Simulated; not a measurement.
# BeMgH₂ (triplet): one geometry, many settings at a displaced geometry (v2)

What do other methods and options give for BeMgH₂ (triplet) at this geometry, and how long do they take?

Computed with an electronic-structure code, Gaussian basis. Level: the settings change from run to run.

23 further runs of the same task are left out: 3 for a known fault of the program, 9 that didn't finish, 11 set aside as unsound or not needed. Runs told in other sessions of the task aren't counted.

## (1) The geometry

The geometry is a PBE0/def2-TZVP stationary point (not a proven minimum) with its atoms shifted at random (size 0.100 Å).

4 atoms, charge 0, spin multiplicity 3.

Atoms are counted from 1 here; the program's logs count them from 0.

Bond lengths: Be1–H3 1.402 Å, Mg2–H3 1.985 Å, Mg2–H4 1.687 Å. Angles: H3–Mg2–H4 135.0°, Be1–H3–Mg2 96.9°.

As a file:

```xyz
4
charge 0, multiplicity 3
Be    0.1161   -0.0668    1.9055
Mg   -0.0488   -0.0312   -0.6540
H     0.0278    1.0222    1.0265
H     0.1109    0.3277   -2.2941
```

## (2) MRCISD+Q(relaxed)(4,6)/6-31G

in.yaml reads:

```yaml
crystal:
  periodic: [false, false, false]
  atoms:
    - {symbol: Be, position_ang: [0.116078, -0.066825, 1.905501]}
    - {symbol: Mg, position_ang: [-0.048796, -0.031204, -0.653982]}
    - {symbol: H, position_ang: [0.027825, 1.022211, 1.026475]}
    - {symbol: H, position_ang: [0.110933, 0.327734, -2.294109]}
basis:
  gaussian: {orbitals: 6-31G}
magnetization: {spin_polarized: false, initial_magnetization: 2}
correlation: {method: fic_mrcisd_q_relaxed, electrons: outside_noble_gas, active_space: {window: {electrons: 4, orbitals: 6}}}
```

Run with:

```sh
$ dft run in.yaml --threads 1 --pin off --events-out ev --progress --plain --max-ram 2393MiB
```

The log of the run (excerpt; [...] marks lines left out):

```text
Functional definition: HF
  name "HF"
  cite "Fock, Z. Phys. 61, 126 (1930) doi:10.1007/BF01340294"
  parent pbe
[...]
321 factors; integrals over basis functions are off by at most 2.2e-4 eV
[...]
mean field -5857.98257913 eV, -215.2768890997 hartree, gradient 5.0e-6 eV, S^2 2.000000; 3 other end points of the search recorded, 0 dependent functions left out
reference -5857.98257913 eV, -215.2768890997 hartree; 10, 8 occupied and 16, 18 virtual orbitals, 321 factors
state -5858.50191914 eV, -215.2959744930 hartree
contracted CI cycle   1: correlation 0.00000000 eV, 0.0000000000 hartree, residual 5.60e0 eV
contracted CI cycle   2: correlation -0.82007618 eV, -0.0301372437 hartree, residual 1.06e0 eV
contracted CI cycle   3: correlation -0.86509111 eV, -0.0317915119 hartree, residual 5.41e-1 eV
contracted CI cycle   4: correlation -0.87298259 eV, -0.0320815183 hartree, residual 2.78e-1 eV
contracted CI cycle   5: correlation -0.87566868 eV, -0.0321802305 hartree, residual 1.31e-1 eV
contracted CI cycle   6: correlation -0.87624717 eV, -0.0322014896 hartree, residual 7.74e-2 eV
contracted CI cycle   7: correlation -0.87641518 eV, -0.0322076639 hartree, residual 4.35e-2 eV
contracted CI cycle   8: correlation -0.87647438 eV, -0.0322098395 hartree, residual 2.48e-2 eV
contracted CI cycle   9: correlation -0.87649623 eV, -0.0322106424 hartree, residual 1.33e-2 eV
contracted CI cycle  10: correlation -0.87650195 eV, -0.0322108525 hartree, residual 7.78e-3 eV
[...]
state -5858.50191914 eV, -215.2959744930 hartree; corrected -5859.40968650 eV, -215.3293343282 hartree
state -5858.47636747 eV, -215.2950354867 hartree
contracted CI cycle   1: correlation 0.00000000 eV, 0.0000000000 hartree, residual 5.74e0 eV
contracted CI cycle   2: correlation -0.84876818 eV, -0.0311916551 hartree, residual 1.10e0 eV
contracted CI cycle   3: correlation -0.89490594 eV, -0.0328871867 hartree, residual 4.72e-1 eV
contracted CI cycle   4: correlation -0.90200895 eV, -0.0331482176 hartree, residual 2.27e-1 eV
contracted CI cycle   5: correlation -0.90384888 eV, -0.0332158338 hartree, residual 1.15e-1 eV
contracted CI cycle   6: correlation -0.90435285 eV, -0.0332343541 hartree, residual 6.12e-2 eV
contracted CI cycle   7: correlation -0.90449076 eV, -0.0332394222 hartree, residual 3.08e-2 eV
contracted CI cycle   8: correlation -0.90452471 eV, -0.0332406700 hartree, residual 1.83e-2 eV
contracted CI cycle   9: correlation -0.90453586 eV, -0.0332410796 hartree, residual 9.81e-3 eV
contracted CI cycle  10: correlation -0.90453928 eV, -0.0332412053 hartree, residual 4.50e-3 eV
contracted CI cycle  11: correlation -0.90453993 eV, -0.0332412292 hartree, residual 1.98e-3 eV
contracted CI cycle  12: correlation -0.90454007 eV, -0.0332412343 hartree, residual 1.12e-3 eV
state -5858.47636747 eV, -215.2950354867 hartree; corrected -5859.41302750 eV, -215.3294571077 hartree
state -5858.47636747 eV, -215.2950354867 hartree; corrected -5859.41302750 eV, -215.3294571077 hartree
WARN: the results are in doubt because another end's mean lies 0.026 eV lower, and its corrected mean 0.003 eV higher
Total energy: -5859.41302750 eV, -215.3294571077 hartree
In doubt: another end's mean lies 0.026 eV lower, and its corrected mean 0.003 eV higher
```

Run time: 1.7 s. Hardware: 1 thread of Arm Neoverse V2, shared host.

From the report: 225 determinants; active occupations 1.97, 1.00, 1.00, 0.03, 0.00, 0.00. The program marks this result as in doubt; its last lines say why.

## (3) BCCD/def2-mTZVP

Edit in.yaml of step 2 so:

```diff
@@ -8,4 +8,7 @@
 basis:
-  gaussian: {orbitals: 6-31G}
+  gaussian: {orbitals: def2-mTZVP}
 magnetization: {spin_polarized: false, initial_magnetization: 2}
-correlation: {method: fic_mrcisd_q_relaxed, electrons: outside_noble_gas, active_space: {window: {electrons: 4, orbitals: 6}}}
+hamiltonian: {xc: {name: B3LYP}}
+correlation: {method: bccd, electrons: all}
+scf: {lower_state_search: full}
+output: {forces: true}
```

The command is unchanged.

The log of the run (excerpt; [...] marks lines left out):

```text
Functional definition: B3LYP
  name "B3LYP"
  cite "Stephens, Devlin, Chabalowski & Frisch, J. Phys. Chem. 98, 11623 (1994) doi:10.1021/j100096a001"
  cite "Becke, Phys. Rev. A 38, 3098 (1988) doi:10.1103/PhysRevA.38.3098"
  cite "Lee, Yang & Parr, Phys. Rev. B 37, 785 (1988) doi:10.1103/PhysRevB.37.785"
  cite "Vosko, Wilk & Nusair, Can. J. Phys. 58, 1200 (1980) doi:10.1139/p80-159"
[...]
366 factors; integrals over basis functions are off by at most 2.4e-4 eV
[...]
mean field -5875.33291652 eV, -215.9145022384 hartree, gradient 1.5e-6 eV, S^2 2.000000; 2 other end points of the search recorded, 0 dependent functions left out
[...]
reference -5858.06775897 eV, -215.2800194012 hartree; 10, 8 occupied and 21, 23 virtual orbitals, 366 factors
second order -3.44602101 eV of doubles, -0.21975181 eV of singles
cycle   1  -3.93059257 eV  change   -2.7e-1 eV  update   5.2e-2
[...]
cycle  16  -4.10378359 eV  change    7.7e-8 eV  update   5.2e-7
[...]
Total energy: -5862.17154256 eV, -215.4308306666 hartree
Atom 0 at     0.116078    -0.066825     1.905501 Å, force    -0.013777    -0.330065     0.352903 eV/Å
Atom 1 at    -0.048796    -0.031204    -0.653982 Å, force     0.027932    -0.166334     0.270695 eV/Å
Atom 2 at     0.027825     1.022211     1.026475 Å, force    -0.004982     0.396114    -0.154391 eV/Å
Atom 3 at     0.110933     0.327734    -2.294109 Å, force    -0.009172     0.100286    -0.469206 eV/Å
Dipole moment:    -0.142761    -0.127130    -0.222801 e Å
```

Wall time 4.4 s (1 thread of Arm Neoverse V2, shared host).

From the report: correlation -4.1038 eV; largest double amplitude 0.04.

## (4) CCSD on UHF/6-31G

in.yaml reads:

```yaml
crystal:
  periodic: [false, false, false]
  atoms:
    - {symbol: Be, position_ang: [0.116078, -0.066825, 1.905501]}
    - {symbol: Mg, position_ang: [-0.048796, -0.031204, -0.653982]}
    - {symbol: H, position_ang: [0.027825, 1.022211, 1.026475]}
    - {symbol: H, position_ang: [0.110933, 0.327734, -2.294109]}
basis:
  gaussian: {orbitals: 6-31G}
magnetization: {spin_polarized: true, initial_magnetization: 2}
correlation: {method: ccsd, electrons: outside_noble_gas}
output: {forces: true}
```

Same command.

The log of the run (excerpt; [...] marks lines left out):

```text
Functional definition: HF
  name "HF"
  cite "Fock, Z. Phys. 61, 126 (1930) doi:10.1007/BF01340294"
  parent pbe
[...]
321 factors; integrals over basis functions are off by at most 2.2e-4 eV
[...]
mean field -5857.99545489 eV, -215.2773622754 hartree, gradient 2.3e-6 eV, S^2 2.002563; 6 other end points of the search recorded, 0 dependent functions left out
determinant -5857.99545489 eV, -215.2773622754 hartree, with singles and doubles -5859.37390772 eV, -215.3280194823 hartree
determinant -5857.03404528 eV, -215.2420311239 hartree, with singles and doubles -5858.50003773 eV, -215.2959053526 hartree
determinant -5855.36891669 eV, -215.1808387768 hartree, with singles and doubles -5856.92187416 eV, -215.2379089112 hartree
determinant -5854.70151346 eV, -215.1563121606 hartree, with singles and doubles -5856.25515995 eV, -215.2134076160 hartree
6 core orbitals not correlated: weight in the atoms' cores, before any rotation towards them, 1.000 or more for the frozen orbitals, at most 0.000 for the correlated occupied ones
reference -5857.99545489 eV, -215.2773622754 hartree; 4, 2 occupied and 16, 18 virtual orbitals, 321 factors
second order -0.93489656 eV of doubles, -0.00000000 eV of singles
cycle   1  -1.37851038 eV  change   -5.8e-5 eV  update   6.1e-4
[...]
cycle  12  -1.37868967 eV  change   -3.8e-7 eV  update   2.6e-7
[...]
Total energy: -5859.37414457 eV, -215.3280281864 hartree
Atom 0 at     0.116078    -0.066825     1.905501 Å, force    -0.005462    -0.212205     0.420821 eV/Å
Atom 1 at    -0.048796    -0.031204    -0.653982 Å, force    -0.026366    -0.297372     0.232658 eV/Å
Atom 2 at     0.027825     1.022211     1.026475 Å, force     0.010927     0.327281    -0.061329 eV/Å
Atom 3 at     0.110933     0.327734    -2.294109 Å, force     0.020902     0.182295    -0.592151 eV/Å
Dipole moment:    -0.105016    -0.049084    -0.042852 e Å
```

Wall time 0.72 s (1 thread of Arm Neoverse V2, shared host).

From the report: ⟨S²⟩ of the determinant 2.003 (pure triplet: 2.00); correlation -1.3787 eV; T1 0.019; largest double amplitude 0.03.

## (5) CCSDT on UHF/6-31++G**

Edit in.yaml of step 4 so:

```diff
@@ -8,5 +8,5 @@
 basis:
-  gaussian: {orbitals: 6-31G}
+  gaussian: {orbitals: "6-31++G**"}
 magnetization: {spin_polarized: true, initial_magnetization: 2}
-correlation: {method: ccsd, electrons: outside_noble_gas}
-output: {forces: true}
+hamiltonian: {pseudopotentials: {relativity: none}}
+correlation: {method: ccsdt, electrons: outside_noble_gas}
```

The command is unchanged.

The log of the run (excerpt; [...] marks lines left out):

```text
Functional definition: HF
  name "HF"
  cite "Fock, Z. Phys. 61, 126 (1930) doi:10.1007/BF01340294"
  parent pbe
[...]
857 factors; integrals over basis functions are off by at most 2.0e-7 eV
[...]
mean field -5858.48746116 eV, -215.2954431721 hartree, gradient 3.0e-6 eV, S^2 2.003327; 6 other end points of the search recorded, 0 dependent functions left out
determinant -5858.48746116 eV, -215.2954431721 hartree, with singles and doubles -5860.60895578 eV, -215.3734066615 hartree
determinant -5857.55146845 eV, -215.2610460745 hartree, with singles and doubles -5859.75836616 eV, -215.3421480695 hartree
determinant -5855.89588869 eV, -215.2002046404 hartree, with singles and doubles -5858.15991843 eV, -215.2834061990 hartree
determinant -5855.30665769 eV, -215.1785508007 hartree, with singles and doubles -5857.53723217 eV, -215.2605229008 hartree
6 core orbitals not correlated: weight in the atoms' cores, before any rotation towards them, 1.000 or more for the frozen orbitals, at most 0.000 for the correlated occupied ones
reference -5858.48746116 eV, -215.2954431721 hartree; 4, 2 occupied and 44, 46 virtual orbitals, 857 factors
second order -1.58929332 eV of doubles, -0.00000000 eV of singles
cycle   1  -1.93338503 eV  change   -3.4e-1 eV  update   5.5e-2
[...]
cycle  20  -2.15396918 eV  change   -1.5e-7 eV  update   4.8e-7
Total energy: -5860.64143034 eV, -215.3746000795 hartree
```

Run time: 23 s. Hardware: 1 thread of Arm Neoverse V2, shared host; peak memory 0.31 GiB.

From the report: ⟨S²⟩ of the determinant 2.003 (pure triplet: 2.00); correlation -2.1540 eV; T1 0.019; largest double amplitude 0.02.

## (6) CCSDT(Q)/B on ROHF/cc-pVDZ

in.yaml reads:

```yaml
crystal:
  periodic: [false, false, false]
  atoms:
    - {symbol: Be, position_ang: [0.116078, -0.066825, 1.905501]}
    - {symbol: Mg, position_ang: [-0.048796, -0.031204, -0.653982]}
    - {symbol: H, position_ang: [0.027825, 1.022211, 1.026475]}
    - {symbol: H, position_ang: [0.110933, 0.327734, -2.294109]}
basis:
  gaussian: {orbitals: cc-pVDZ}
magnetization: {spin_polarized: false, initial_magnetization: 2}
correlation: {method: ccsdt_q_b, electrons: outside_noble_gas}
scf: {omitted_lower_state_checks: [cluster_reference]}
output: {forces: true}
```

Same command.

The log of the run (excerpt; [...] marks lines left out):

```text
Functional definition: HF
  name "HF"
  cite "Fock, Z. Phys. 61, 126 (1930) doi:10.1007/BF01340294"
  parent pbe
[...]
771 factors; integrals over basis functions are off by at most 1.7e-7 eV
[...]
mean field -5858.83677751 eV, -215.3082803115 hartree, gradient 3.0e-6 eV, S^2 2.000000; 3 other end points of the search recorded, 0 dependent functions left out
6 core orbitals not correlated: weight in the atoms' cores, before any rotation towards them, 1.000 or more for the frozen orbitals, at most 0.000 for the correlated occupied ones
reference -5858.83677751 eV, -215.3082803115 hartree; 4, 2 occupied and 32, 34 virtual orbitals, 771 factors
second order -1.65044395 eV of doubles, -0.01387793 eV of singles
cycle   1  -2.06299820 eV  change   -4.0e-1 eV  update   5.8e-2
[...]
cycle  21  -2.29923424 eV  change    3.6e-8 eV  update   2.7e-7
perturbative correction -0.00074261 eV, -0.0000272904 hartree
[...]
Total energy: -5861.13675436 eV, -215.3928029017 hartree
Atom 0 at     0.116078    -0.066825     1.905501 Å, force    -0.022958    -0.186040     0.154161 eV/Å
Atom 1 at    -0.048796    -0.031204    -0.653982 Å, force     0.038687    -0.110055     0.192503 eV/Å
Atom 2 at     0.027825     1.022211     1.026475 Å, force     0.003802     0.226325    -0.115697 eV/Å
Atom 3 at     0.110933     0.327734    -2.294109 Å, force    -0.019531     0.069770    -0.230967 eV/Å
Dipole moment:    -0.120367    -0.042888    -0.097945 e Å
Checks for a lower state left out: cluster_reference
```

Wall time 43 s (1 thread of Arm Neoverse V2, shared host); peak memory 0.63 GiB.

From the report: correlation -2.3000 eV; T1 0.021; largest double amplitude 0.03.

## (7) All runs side by side

Where basis and cores are those of an earlier FCI/6-31G run (-5859.4109 eV), and the records show the same count of frozen orbitals and kind of state, the miss against it is given; a blank cell means that this couldn't be shown. † marks a result that the program doubts.

| level | correlated | functions | energy (eV) | from FCI (meV) | time |
| --- | --- | --- | --- | --- | --- |
| MRCISD+Q(relaxed)(4,6)/6-31G † | outside noble gas | 26 | -5859.4130 | -2.2 | 1.7 s |
| BCCD/def2-mTZVP (on B3LYP orbitals) | all | 31 | -5862.1715 |  | 4.4 s |
| CCSD on UHF/6-31G | outside noble gas | 26 | -5859.3741 | 36.7 | 0.72 s |
| CCSDT on UHF/6-31++G** | outside noble gas | 54 | -5860.6414 |  | 23 s |
| CCSDT(Q)/B on ROHF/cc-pVDZ | outside noble gas | 42 | -5861.1368 |  | 43 s |

## (8) Outcome

| quantity | value |
| --- | --- |
| runs | 5 |
| quickest | CCSD on UHF/6-31G, 0.72 s |
| slowest | CCSDT(Q)/B on ROHF/cc-pVDZ, 43 s |

Total energies in different bases, with other cores or another treatment of relativity can't be set against each other. CCSDT(Q)/B on ROHF/cc-pVDZ took 59 times as long as CCSD on UHF/6-31G; the jobs differ in more than the method. Among the correlated runs with a miss given, it spans -2 to +37 meV.
